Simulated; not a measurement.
# Ti4O5: how settings move the results, part 3 of 4

Aim, for Ti4O5: relax the cell with several choices of k mesh.

DFT PBE, scalar-relativistic, plane waves, PAW. The steps go on from the part before.

**5. Relaxation, k mesh: 4×4×4**

input.yaml

```yaml
crystal:
  lattice:
    - [-3.3061679222, 3.3061679222, 2.0752854791]
    - [3.3061679222, -3.3061679222, 2.0752854791]
    - [3.3061679222, 3.3061679222, -2.0752854791]
  atoms:
    - { symbol: Ti, position: [0.6086975175, 0.2165475175, 0.825245035] }
    - { symbol: Ti, position: [0.2165475175, 0.3913024825, 0.60785] }
    - { symbol: Ti, position: [0.7834524825, 0.6086975175, 0.39215] }
    - { symbol: Ti, position: [0.3913024825, 0.7834524825, 0.174754965] }
    - { symbol: O, position: [0.908870145, 0.3107496375, 0.2196197825] }
    - { symbol: O, position: [0.3107496375, 0.091129855, 0.4018794925] }
    - { symbol: O, position: [0.6892503625, 0.908870145, 0.5981205075] }
    - { symbol: O, position: [0.091129855, 0.6892503625, 0.7803802175] }
    - { symbol: O, position: [0.5, 0.5, 0.0] }
basis:
  ecutwfc: 420
kpoints:
  mp_grid: { grid: [4, 4, 4] }
hamiltonian:
  xc: pbe
scf:
  occupations: { method: gaussian, width: 0.1 }
output:
  forces: true
  stress: true
  eigenvalues: true
relax:
  adjacent_minimum: "off"
  f_tol: 0.01
  max_steps: 60
  cell: { stress_tol: 0.05 }
```

Command:

```console
> dft run input.yaml --threads 2 --pin off --max-ram 5120MiB --backend cpu --events-out ev --progress --plain --runs-dir out
```

Output:

```text
Warning: RAYON_NUM_THREADS=2 ignored (pool sized by the plan → 2); use --threads N
Engine: dft, x86_64-unknown-linux-gnu
Pseudopotentials: kind: paw
Pseudopotential: Ti, paw, valence charge 12, recommended cutoff 420 eV (normal), Ti.paw
Pseudopotential: O, paw, valence charge 6, recommended cutoff 420 eV (normal), O.paw
Functional definition: PBE
  parameter kappa = 0.804
  parameter beta = 0.06672455060314922
  exchange = pbe_x(kappa = kappa, mu = beta*pi^2/3)
  correlation = pbe_c(beta = beta)
Crystal: 9 atoms, lattice volume = 90.738 Å³
Basis set: ecut = 420 eV, 1759 PW (Γ), exchange–correlation on 72×72×72 points (8 copies of the dense FFT grid, shifted against one another)
Bands: 48, of which v1, the nominal top of the filled ones, is band 39 counted from 1 (38 counted from 0)
Symmetry: 8 space group operations
Space group: I4/m (ITA 87), of the structure as read, at distance tolerance 4.5e-5 Å
k-points: 14 of 64
Non-local potential: Ti, projectors of the file, l = 0: 3, l = 1: 2, l = 2: 3, l = 3: 1
Non-local potential: O, projectors of the file, l = 0: 2, l = 1: 2, l = 2: 1
PAW form: soft (Blöchl's): semilocal exchange-correlation on the pseudo side does not see the compensation charge
PAW one-centre angular grid: Ti, 590 points (default); XC on 64 Gauss nodes
PAW one-centre angular grid: O, 110 points (default); XC on 64 Gauss nodes
Initial density: superposition of atomic densities (neutral atoms: chi_scale 0, normalization atom), corrected by the library's trained network
Initial wavefunctions: pseudopotential atomic-orbital guess
Functional: x = pbe(κ = 0.804, μ = 0.2195149727645171), c = pbe(β = 0.06672455060314922)
SCF iter   1: F=—  HF=-12847.826801 eV  |F-HF|=—  |Δ(HF+E_count)|=         —  Δρ=5.06e-3  dr2=1.09e-2  ethr=1.77e-3  ⟨swp⟩=4.1  Hψ=2475  notcnv=0
preconditioner: auto → LDOS  [metal: Δε(μ)=0.022 eV  Ē_g=10.116 eV  σ=0.100 eV  W_gap=0.12  n_scr=32 (ndim 8)  ℏωp=26.4 eV  f_vac=0.028  D(μ)=4.35/eV (n_scr^D=36)  β→1.0]
SCF iter   2: F=—  HF=-12847.828138 eV  |F-HF|=—  |Δ(HF+E_count)|=   1.34e-3  Δρ=1.61e-3  dr2=1.37e-3  ethr=1.40e-5  ⟨swp⟩=2.6  Hψ=1449  notcnv=0
SCF iter   3: F=—  HF=-12847.827624 eV  |F-HF|=—  |Δ(HF+E_count)|=   5.14e-4  Δρ=3.39e-4  dr2=1.00e-4  ethr=1.75e-6  ⟨swp⟩=2.0  Hψ=1197  notcnv=0
SCF iter   4: F=—  HF=-12847.827600 eV  |F-HF|=—  |Δ(HF+E_count)|=   2.48e-5  Δρ=9.55e-5  dr2=6.07e-6  ethr=1.28e-7  ⟨swp⟩=2.0  Hψ=1147  notcnv=0
SCF iter   5: F=—  HF=-12847.827598 eV  |F-HF|=—  |Δ(HF+E_count)|=   1.20e-6  Δρ=1.94e-5  dr2=2.05e-7  ethr=7.78e-9  ⟨swp⟩=2.0  Hψ=1148  notcnv=0
SCF iter   6: F=-12847.827598 eV  HF=-12847.827598 eV  |F-HF|=7.91e-9  |Δ(HF+E_count)|=   1.64e-7  Δρ=6.02e-6  dr2=2.11e-8  ethr=1.28e-10  ⟨swp⟩=11.2  Hψ=2814  notcnv=0
SCF 1 converged in 6 iterations: F = -12847.827598 eV  dr2 = 2.11e-8
relax step   1: F+E_penalty+E_count = -12847.82759849 eV  Δ(F+E_penalty+E_count) = +0.000e0 eV  max|allowed force component| = 1.470e-1 eV/Å  Δτ_max = 0.0000 Å  P = +2.438 GPa  Ω = 90.738 Å³  (6 SCF iters, dr2 threshold 1.00e-7 eV, accepted)
Crystal: 9 atoms, lattice volume = 91.399 Å³
Basis set: ecut = 420 eV, 1775 PW (Γ), exchange–correlation on 72×72×72 points (8 copies of the dense FFT grid, shifted against one another)
Initial density: handed on by an earlier stage of this run
Initial wavefunctions: those handed on with the density
iter 1 solved again at ethr=2.35e-6 eV; its pass at ethr=3.10e-3 eV (dr2=1.83e-3 eV) is discarded
SCF iter   1: F=—  HF=-12847.840285 eV  |F-HF|=—  |Δ(HF+E_count)|=         —  Δρ=1.60e-3  dr2=1.61e-3  ethr=2.35e-6  ⟨swp⟩=2.1  Hψ=3179  notcnv=0
preconditioner: auto → LDOS  [metal: Δε(μ)=0.016 eV  Ē_g=10.072 eV  σ=0.100 eV  W_gap=0.09  n_scr=32 (ndim 8)  ℏωp=26.3 eV  f_vac=0.029  D(μ)=4.25/eV (n_scr^D=36)  β→1.0]
SCF iter   2: F=—  HF=-12847.840174 eV  |F-HF|=—  |Δ(HF+E_count)|=   1.11e-4  Δρ=8.78e-4  dr2=6.50e-4  ethr=2.06e-6  ⟨swp⟩=2.0  Hψ=1167  notcnv=0
SCF iter   3: F=—  HF=-12847.839956 eV  |F-HF|=—  |Δ(HF+E_count)|=   2.19e-4  Δρ=1.82e-4  dr2=2.66e-5  ethr=8.33e-7  ⟨swp⟩=2.0  Hψ=1166  notcnv=0
SCF iter   4: F=-12847.839949 eV  HF=-12847.839949 eV  |F-HF|=6.06e-9  |Δ(HF+E_count)|=   6.70e-6  Δρ=3.87e-5  dr2=8.38e-7  ethr=1.15e-9  ⟨swp⟩=4.9  Hψ=3137  notcnv=0
SCF 2 converged in 4 iterations: F = -12847.839949 eV  dr2 = 8.38e-7
relax step   2: F+E_penalty+E_count = -12847.83994895 eV  Δ(F+E_penalty+E_count) = -1.235e-2 eV  max|allowed force component| = 7.581e-2 eV/Å  Δτ_max = 0.0089 Å  P = +0.637 GPa  Ω = 91.399 Å³  energy of the carried Pulay correction = -2.687e-3 eV  (4 SCF iters, dr2 threshold 9.00e-7 eV, accepted)
Crystal: 9 atoms, lattice volume = 91.653 Å³
iter 1 solved again at ethr=1.12e-6 eV; its pass at ethr=3.10e-3 eV (dr2=8.77e-4 eV) is discarded
SCF iter   1: F=—  HF=-12847.843419 eV  |F-HF|=—  |Δ(HF+E_count)|=         —  Δρ=1.38e-3  dr2=9.03e-4  ethr=1.12e-6  ⟨swp⟩=2.4  Hψ=3145  notcnv=0
preconditioner: auto → LDOS  [metal: Δε(μ)=0.026 eV  Ē_g=10.074 eV  σ=0.100 eV  W_gap=0.14  n_scr=32 (ndim 8)  ℏωp=26.3 eV  f_vac=0.028  D(μ)=4.07/eV (n_scr^D=36)  β→1.0]
SCF iter   2: F=—  HF=-12847.843359 eV  |F-HF|=—  |Δ(HF+E_count)|=   6.07e-5  Δρ=5.48e-4  dr2=2.58e-4  ethr=1.12e-6  ⟨swp⟩=2.0  Hψ=1166  notcnv=0
SCF iter   3: F=—  HF=-12847.843265 eV  |F-HF|=—  |Δ(HF+E_count)|=   9.33e-5  Δρ=1.48e-4  dr2=1.90e-5  ethr=3.30e-7  ⟨swp⟩=2.0  Hψ=1167  notcnv=0
SCF iter   4: F=-12847.843259 eV  HF=-12847.843259 eV  |F-HF|=3.00e-8  |Δ(HF+E_count)|=   6.34e-6  Δρ=2.64e-5  dr2=3.81e-7  ethr=1.15e-9  ⟨swp⟩=5.0  Hψ=2974  notcnv=0
SCF 3 converged in 4 iterations: F = -12847.843259 eV  dr2 = 3.81e-7
relax step   3: F+E_penalty+E_count = -12847.84325891 eV  Δ(F+E_penalty+E_count) = -3.310e-3 eV  max|allowed force component| = 1.468e-2 eV/Å  Δτ_max = 0.0084 Å  P = -0.073 GPa  Ω = 91.653 Å³  energy of the carried Pulay correction = -3.717e-3 eV  (4 SCF iters, dr2 threshold 9.00e-7 eV, accepted)
Crystal: 9 atoms, lattice volume = 91.623 Å³
iter 1 solved again at ethr=4.26e-8 eV; its pass at ethr=3.10e-3 eV (dr2=3.32e-5 eV) is discarded
SCF iter   1: F=—  HF=-12847.843515 eV  |F-HF|=—  |Δ(HF+E_count)|=         —  Δρ=2.51e-4  dr2=3.59e-5  ethr=4.26e-8  ⟨swp⟩=2.7  Hψ=3083  notcnv=0
preconditioner: auto → LDOS  [metal: Δε(μ)=0.026 eV  Ē_g=10.076 eV  σ=0.100 eV  W_gap=0.14  n_scr=32 (ndim 8)  ℏωp=26.3 eV  f_vac=0.027  D(μ)=4.03/eV (n_scr^D=36)  β→1.0]
SCF iter   2: F=—  HF=-12847.843502 eV  |F-HF|=—  |Δ(HF+E_count)|=   1.27e-5  Δρ=9.79e-5  dr2=8.10e-6  ethr=4.26e-8  ⟨swp⟩=2.0  Hψ=1166  notcnv=0
SCF iter   3: F=—  HF=-12847.843500 eV  |F-HF|=—  |Δ(HF+E_count)|=   2.54e-6  Δρ=2.59e-5  dr2=4.86e-7  ethr=1.04e-8  ⟨swp⟩=2.0  Hψ=1166  notcnv=0
SCF iter   4: F=-12847.843500 eV  HF=-12847.843500 eV  |F-HF|=2.38e-10  |Δ(HF+E_count)|=   1.51e-7  Δρ=3.98e-6  dr2=8.46e-9  ethr=2.35e-10  ⟨swp⟩=5.7  Hψ=2320  notcnv=0
SCF 4 converged in 4 iterations: F = -12847.843500 eV  dr2 = 8.46e-9
relax step   4: F+E_penalty+E_count = -12847.84349951 eV  Δ(F+E_penalty+E_count) = -2.406e-4 eV  max|allowed force component| = 5.703e-3 eV/Å  Δτ_max = 0.0017 Å  P = -0.013 GPa  Ω = 91.623 Å³  energy of the carried Pulay correction = -3.592e-3 eV  (4 SCF iters, dr2 threshold 1.83e-7 eV, accepted)
Initial wavefunctions: pseudopotential atomic-orbital guess (no wavefunctions were taken with the density)
iter 1 solved again at ethr=3.05e-8 eV; its pass at ethr=3.10e-3 eV (dr2=2.38e-5 eV) is discarded
SCF iter   1: F=—  HF=-12847.847253 eV  |F-HF|=—  |Δ(HF+E_count)|=         —  Δρ=1.80e-4  dr2=1.83e-6  ethr=3.05e-8  ⟨swp⟩=5.3  Hψ=4679  notcnv=0
preconditioner: auto → LDOS  [metal: Δε(μ)=0.025 eV  Ē_g=10.077 eV  σ=0.100 eV  W_gap=0.14  n_scr=32 (ndim 8)  ℏωp=26.3 eV  f_vac=0.028  D(μ)=4.03/eV (n_scr^D=36)  β→1.0]
SCF iter   2: F=—  HF=-12847.847411 eV  |F-HF|=—  |Δ(HF+E_count)|=   1.58e-4  Δρ=4.39e-5  dr2=1.15e-6  ethr=2.35e-9  ⟨swp⟩=2.0  Hψ=1000  notcnv=0
SCF iter   3: F=—  HF=-12847.847411 eV  |F-HF|=—  |Δ(HF+E_count)|=   4.26e-7  Δρ=1.25e-5  dr2=7.43e-8  ethr=1.48e-9  ⟨swp⟩=2.0  Hψ=976  notcnv=0
SCF iter   4: F=—  HF=-12847.847411 eV  |F-HF|=—  |Δ(HF+E_count)|=   1.39e-7  Δρ=1.91e-6  dr2=1.58e-9  ethr=9.53e-11  ⟨swp⟩=2.0  Hψ=972  notcnv=0
SCF iter   5: F=-12847.847411 eV  HF=-12847.847411 eV  |F-HF|=5.28e-11  |Δ(HF+E_count)|=   4.45e-9  Δρ=2.49e-7  dr2=2.64e-11  ethr=1.00e-12  ⟨swp⟩=5.9  Hψ=3035  notcnv=0
SCF 5 converged in 5 iterations: F = -12847.847411 eV  dr2 = 2.64e-11
relax step   5: F+E_penalty+E_count = -12847.84741105 eV  Δ(F+E_penalty+E_count) = -3.912e-3 eV  max|allowed force component| = 5.757e-3 eV/Å  Δτ_max = 0.0000 Å  P = +0.062 GPa  Ω = 91.623 Å³  stress off target by 9.51e-2 GPa  SCF on the basis re-selected at this cell (its energy is not comparable with the rows above)  (5 SCF iters)
basis re-selected at this cell: Δ(F+E_penalty+E_count) = -3.912e-3 eV, ΔP = +0.075 GPa vs the last step (what re-selecting the basis moved, of the pressure what is left beyond the Pulay correction that the steps carried, after the strain that the cell walked since its last selection, with what the two solves' SCF thresholds leave and, on support functions, any second-order correction that the steps lacked; it is no measure of the basis error at this ecutwfc). This SCF's stress stands 9.51e-2 GPa from its target on what of the cell is left free (relax.cell.stress_tol is 5.00e-2 GPa) and its largest allowed force component is 5.76e-3 eV/Å (relax.f_tol is 1.00e-2 eV/Å): not within both, so this SCF does not close the relaxation
iter 1 solved again at ethr=7.10e-9 eV; its pass at ethr=3.10e-3 eV (dr2=5.54e-6 eV) is discarded
SCF iter   1: F=—  HF=-12847.847317 eV  |F-HF|=—  |Δ(HF+E_count)|=         —  Δρ=8.78e-5  dr2=4.61e-6  ethr=7.10e-9  ⟨swp⟩=2.8  Hψ=3096  notcnv=0
preconditioner: auto → LDOS  [metal: Δε(μ)=0.025 eV  Ē_g=10.075 eV  σ=0.100 eV  W_gap=0.14  n_scr=32 (ndim 8)  ℏωp=26.3 eV  f_vac=0.028  D(μ)=4.02/eV (n_scr^D=36)  β→1.0]
SCF iter   2: F=—  HF=-12847.847307 eV  |F-HF|=—  |Δ(HF+E_count)|=   9.95e-6  Δρ=4.19e-5  dr2=1.12e-6  ethr=5.91e-9  ⟨swp⟩=2.1  Hψ=1020  notcnv=0
SCF iter   3: F=—  HF=-12847.847307 eV  |F-HF|=—  |Δ(HF+E_count)|=   2.80e-7  Δρ=7.93e-6  dr2=4.23e-8  ethr=1.44e-9  ⟨swp⟩=2.0  Hψ=963  notcnv=0
SCF iter   4: F=-12847.847307 eV  HF=-12847.847307 eV  |F-HF|=6.64e-10  |Δ(HF+E_count)|=   7.11e-9  Δρ=1.63e-6  dr2=1.61e-9  ethr=2.90e-11  ⟨swp⟩=5.1  Hψ=2256  notcnv=0
SCF 6 converged in 4 iterations: F = -12847.847307 eV  dr2 = 1.61e-9
relax step   6: F+E_penalty+E_count = -12847.84730686 eV  Δ(F+E_penalty+E_count) = +1.042e-4 eV  max|allowed force component| = 1.444e-3 eV/Å  Δτ_max = 0.0007 Å  P = +0.010 GPa  Ω = 91.653 Å³  energy of the carried Pulay correction = -1.229e-4 eV  (4 SCF iters, dr2 threshold 2.26e-8 eV, accepted)
iter 1 solved again at ethr=2.75e-8 eV; its pass at ethr=3.10e-3 eV (dr2=2.14e-5 eV) is discarded
SCF iter   1: F=—  HF=-12847.847376 eV  |F-HF|=—  |Δ(HF+E_count)|=         —  Δρ=2.48e-6  dr2=1.56e-9  ethr=2.75e-8  ⟨swp⟩=5.3  Hψ=4683  notcnv=0
eigensolver tolerance schedule: the retry pair's looser diagonalisation over-reported the residual by 13706.02 of it (diagonalisation noise at 0.14 of the residual, at the tolerance the schedule requests for it); recorded, not acted on — ethr = c·dr2/N_el stays at c = 1.0e-1
SCF iter   2: F=—  HF=-12847.847360 eV  |F-HF|=—  |Δ(HF+E_count)|=   1.51e-5  Δρ=9.62e-7  dr2=4.28e-10  ethr=2.00e-12  ⟨swp⟩=4.4  Hψ=1870  notcnv=0
SCF iter   3: F=-12847.847360 eV  HF=-12847.847360 eV  |F-HF|=7.28e-12  |Δ(HF+E_count)|=  3.27e-11  Δρ=2.61e-7  dr2=3.72e-11  ethr=1.00e-12  ⟨swp⟩=6.4  Hψ=2948  notcnv=0
SCF 7 converged in 3 iterations: F = -12847.847360 eV  dr2 = 3.72e-11
relax step   7: F+E_penalty+E_count = -12847.84736040 eV  Δ(F+E_penalty+E_count) = -5.355e-5 eV  max|allowed force component| = 1.456e-3 eV/Å  Δτ_max = 0.0000 Å  P = +0.011 GPa  Ω = 91.653 Å³  stress off target by 1.14e-2 GPa  SCF on the basis re-selected at this cell (its energy is not comparable with the rows above)  (3 SCF iters)
basis re-selected at this cell: Δ(F+E_penalty+E_count) = -5.355e-5 eV, ΔP = +0.001 GPa vs the last step (what re-selecting the basis moved, of the pressure what is left beyond the Pulay correction that the steps carried, after the strain that the cell walked since its last selection, with what the two solves' SCF thresholds leave and, on support functions, any second-order correction that the steps lacked; it is no measure of the basis error at this ecutwfc). This SCF's stress stands 1.14e-2 GPa from its target on what of the cell is left free (relax.cell.stress_tol is 5.00e-2 GPa) and its largest allowed force component is 1.46e-3 eV/Å (relax.f_tol is 1.00e-2 eV/Å): within both
SCF converged after 3 iterations
Free energy (F): -12847.847360 eV
Harris-Foulkes:  -12847.847360 eV  (|F-HF|=7.28e-12)
Internal energy: -12847.827266 eV  (E = F + TS)
E sigma→0 (E₀):  -12847.837313 eV
Entropy (-TS):   -0.020094 eV (-2.233 meV/atom)
Fermi energy:    15.199061 eV
--- Per-component energies (eV) ---
  E_band       = -530.966226
  E_kinetic    = 1978.956090
  E_local      = -4611.939868  (includes V_loc(G=0)·N_el)
  E_nonlocal   = 271.104106
  E_hartree    = 1829.673372
  E_xc         = -764.257873
  E_vxc        = -966.400515  (∫ρ·V_xc dr)
  E_paw        = -4981.381463  (= ΣΔE_a)
  E_vpaw       = -862.045569  (= ΣTr[D̂ρ^β])
  E_aug_tail   = 0.012639  (compensation charges beyond the density's cutoff)
  E_ewald      = -6569.994270
  E_smearing   = -0.020094  (= −TS)
  E_closure    = 0.000000  (closes the sum)
  Σ components = -12847.847360   (vs F -12847.847360, Δ=0.00e0)
--- Forces (eV/Å), atoms counted from 1 ---
  atom   1  Ti     0.00145642    -0.00020812     0.00000000
  atom   2  Ti     0.00020812     0.00145642    -0.00000000
  atom   3  Ti    -0.00020812    -0.00145642    -0.00000000
  atom   4  Ti    -0.00145642     0.00020812    -0.00000000
  atom   5  O     -0.00002867     0.00142684    -0.00000000
  atom   6  O     -0.00142684    -0.00002867     0.00000000
  atom   7  O      0.00142684     0.00002867    -0.00000000
  atom   8  O      0.00002867    -0.00142684     0.00000000
  atom   9  O      0.00000000     0.00000000     0.00000000
  max |Σ_I F_I| component: 1.52e-18 eV/Å
--- Stress (GPa, compression-positive) ---
        0.011416       0.000000       0.000000
       -0.000000       0.011416       0.000000
        0.000000       0.000000       0.009054
  P = ⅓ Tr σ = 0.0106 GPa (0.106 kbar)
--- Band table (eV; the first three rows and the last of 14) ---
  k-point 0: bands = ["-43.1318", "-43.0232", "-43.0114", "-43.0114", "-19.6910", "-19.5945", "-19.5469", "-19.5469", "-19.5031", "-19.5031", "-19.3652", "-19.3041", "-19.2644", "-19.2160", "-19.1362", "-19.1362", "-6.5741", "-5.5873", "-5.5873", "-5.3876", "-5.1239", "7.2908", "7.3819", "7.3819", "7.6689", "7.6754", "8.2556", "8.2556", "8.4567", "8.7023", "8.7023", "8.8793", "9.2608", "10.3041", "10.3697", "10.3697", "13.9776", "13.9776", "14.4606", "14.9198", "15.2410", "15.6264", "15.6264", "15.6648", "15.6648", "15.9237", "16.2312", "16.9307"]
  k-point 1: bands = ["-43.1182", "-43.0462", "-43.0105", "-43.0030", "-19.6948", "-19.5947", "-19.5542", "-19.5295", "-19.5051", "-19.4942", "-19.3259", "-19.3069", "-19.2549", "-19.2266", "-19.1966", "-19.1282", "-6.3812", "-5.6794", "-5.6060", "-5.4700", "-5.1315", "7.0504", "7.2448", "7.6567", "7.6662", "7.9603", "8.2777", "8.3544", "8.4433", "8.8647", "8.8913", "9.1313", "9.3389", "9.5591", "10.0848", "10.2262", "13.2388", "13.8570", "14.5432", "15.1033", "15.3750", "15.3894", "15.6292", "15.8056", "16.1645", "16.2231", "16.6438", "16.7909"]
  k-point 2: bands = ["-43.0866", "-43.0818", "-43.0096", "-43.0000", "-19.6718", "-19.6580", "-19.5492", "-19.5071", "-19.4687", "-19.4607", "-19.3182", "-19.3030", "-19.2792", "-19.2513", "-19.2304", "-19.1182", "-6.0825", "-5.7854", "-5.6860", "-5.5639", "-5.1603", "7.1592", "7.3868", "7.6668", "7.8334", "7.8844", "8.2266", "8.3310", "8.4394", "8.5888", "8.9612", "9.1091", "9.6024", "9.7271", "9.7680", "10.0947", "12.6026", "13.7578", "14.4981", "15.1345", "15.2394", "15.7395", "15.8103", "16.0666", "16.1255", "16.5139", "16.5953", "16.7714"]
  k-point 13: bands = ["-43.0695", "-43.0695", "-43.0235", "-43.0158", "-19.7083", "-19.6354", "-19.5723", "-19.4741", "-19.4741", "-19.3885", "-19.3435", "-19.3435", "-19.2810", "-19.2810", "-19.2221", "-19.0933", "-5.7786", "-5.7438", "-5.7438", "-5.7267", "-5.2705", "7.1706", "7.1706", "7.2810", "7.2901", "7.6094", "8.8451", "9.0207", "9.0207", "9.0459", "9.0459", "9.4392", "9.4593", "9.5699", "9.5699", "9.8038", "12.5838", "13.0790", "13.7400", "14.4757", "14.4757", "16.2992", "16.3723", "16.3723", "16.6159", "16.6726", "16.6819", "16.6819"]
--- Relaxed structure (5 steps of the walk, 5 accepted, 2 SCFs on fresh bases) ---
  F+E_penalty+E_count = -12847.84736040 eV   max|allowed force component| = 1.456e-3 eV/Å   (the final SCF, on the basis selected at the relaxed cell)
  cell:  # Å, volume = 91.6530 Å³
    - [-3.3251419571798575, 3.3251419571798575, 2.0723642805800027]
    - [3.3251419571798575, -3.3251419571798575, 2.0723642805800027]
    - [3.3251419571798575, 3.3251419571798575, -2.0723642805800027]
  atoms:
    - { symbol: Ti, position: [0.6070893321603589, 0.21615473314999886, 0.8232440653103578] }
    - { symbol: Ti, position: [0.21615473314999886, 0.39291066783964096, 0.6090654009896398] }
    - { symbol: Ti, position: [0.7838452668500011, 0.607089332160359, 0.3909345990103601] }
    - { symbol: Ti, position: [0.39291066783964096, 0.7838452668500011, 0.176755934689642] }
    - { symbol: O, position: [0.9068167111954797, 0.3088135203062068, 0.21563023150168661] }
    - { symbol: O, position: [0.30881352030620673, 0.09318328880452025, 0.40199680911072694] }
    - { symbol: O, position: [0.6911864796937932, 0.9068167111954799, 0.5980031908892729] }
    - { symbol: O, position: [0.09318328880452027, 0.6911864796937933, 0.7843697684983135] }
    - { symbol: O, position: [0.5, 0.5, -2.3684063265292214e-20] }
```

It took 32 s on 2 threads of Intel Xeon at 2.50GHz (Skylake/Cascade Lake), shared host; peak memory 0.44 GiB.

Relaxation path:

| step | energy from step 1 (eV/cell) | largest force component (eV/Å) | pressure (GPa) | volume (Å³) |
| --- | --- | --- | --- | --- |
| 1 | 0.0000 | 0.1470 | 2.44 | 90.74 |
| 2 | -0.0124 | 0.0758 | 0.64 | 91.40 |
| 3 | -0.0157 | 0.0147 | -0.07 | 91.65 |
| 4 | -0.0159 | 0.0057 | -0.01 | 91.62 |
| 5 | -0.0198 | 0.0058 | 0.06 | 91.62 |
| 6 | -0.0197 | 0.0014 | 0.01 | 91.65 |
| 7 | -0.0198 | 0.0015 | 0.01 | 91.65 |

Step 1 is the start. Steps 5, 7 each repeat the geometry before them on a plane-wave basis chosen anew, so the energy can jump there without any move.

Lengths and angles in the start's conventional setting:

|  | before | after | change |
| --- | --- | --- | --- |
| a (Å) | 6.612 | 6.650 | +0.6 % |
| b (Å) | 6.612 | 6.650 | +0.6 % |
| c (Å) | 4.151 | 4.145 | -0.1 % |
| volume (Å³/atom) | 10.08 | 10.18 | +1.0 % |
| shortest distance (Å) | 2.007 | 2.018 | +0.5 % |
| space group (0.01 Å) | I4/m | I4/m | same |

The run keeps the 8 symmetry operations of the start, so it could not have lowered the symmetry.

This run gives -1427.5375 eV/atom at zero smearing, volume 10.18 Å³/atom and no gap on the mesh.

(Part 3 of 4 ends here.)
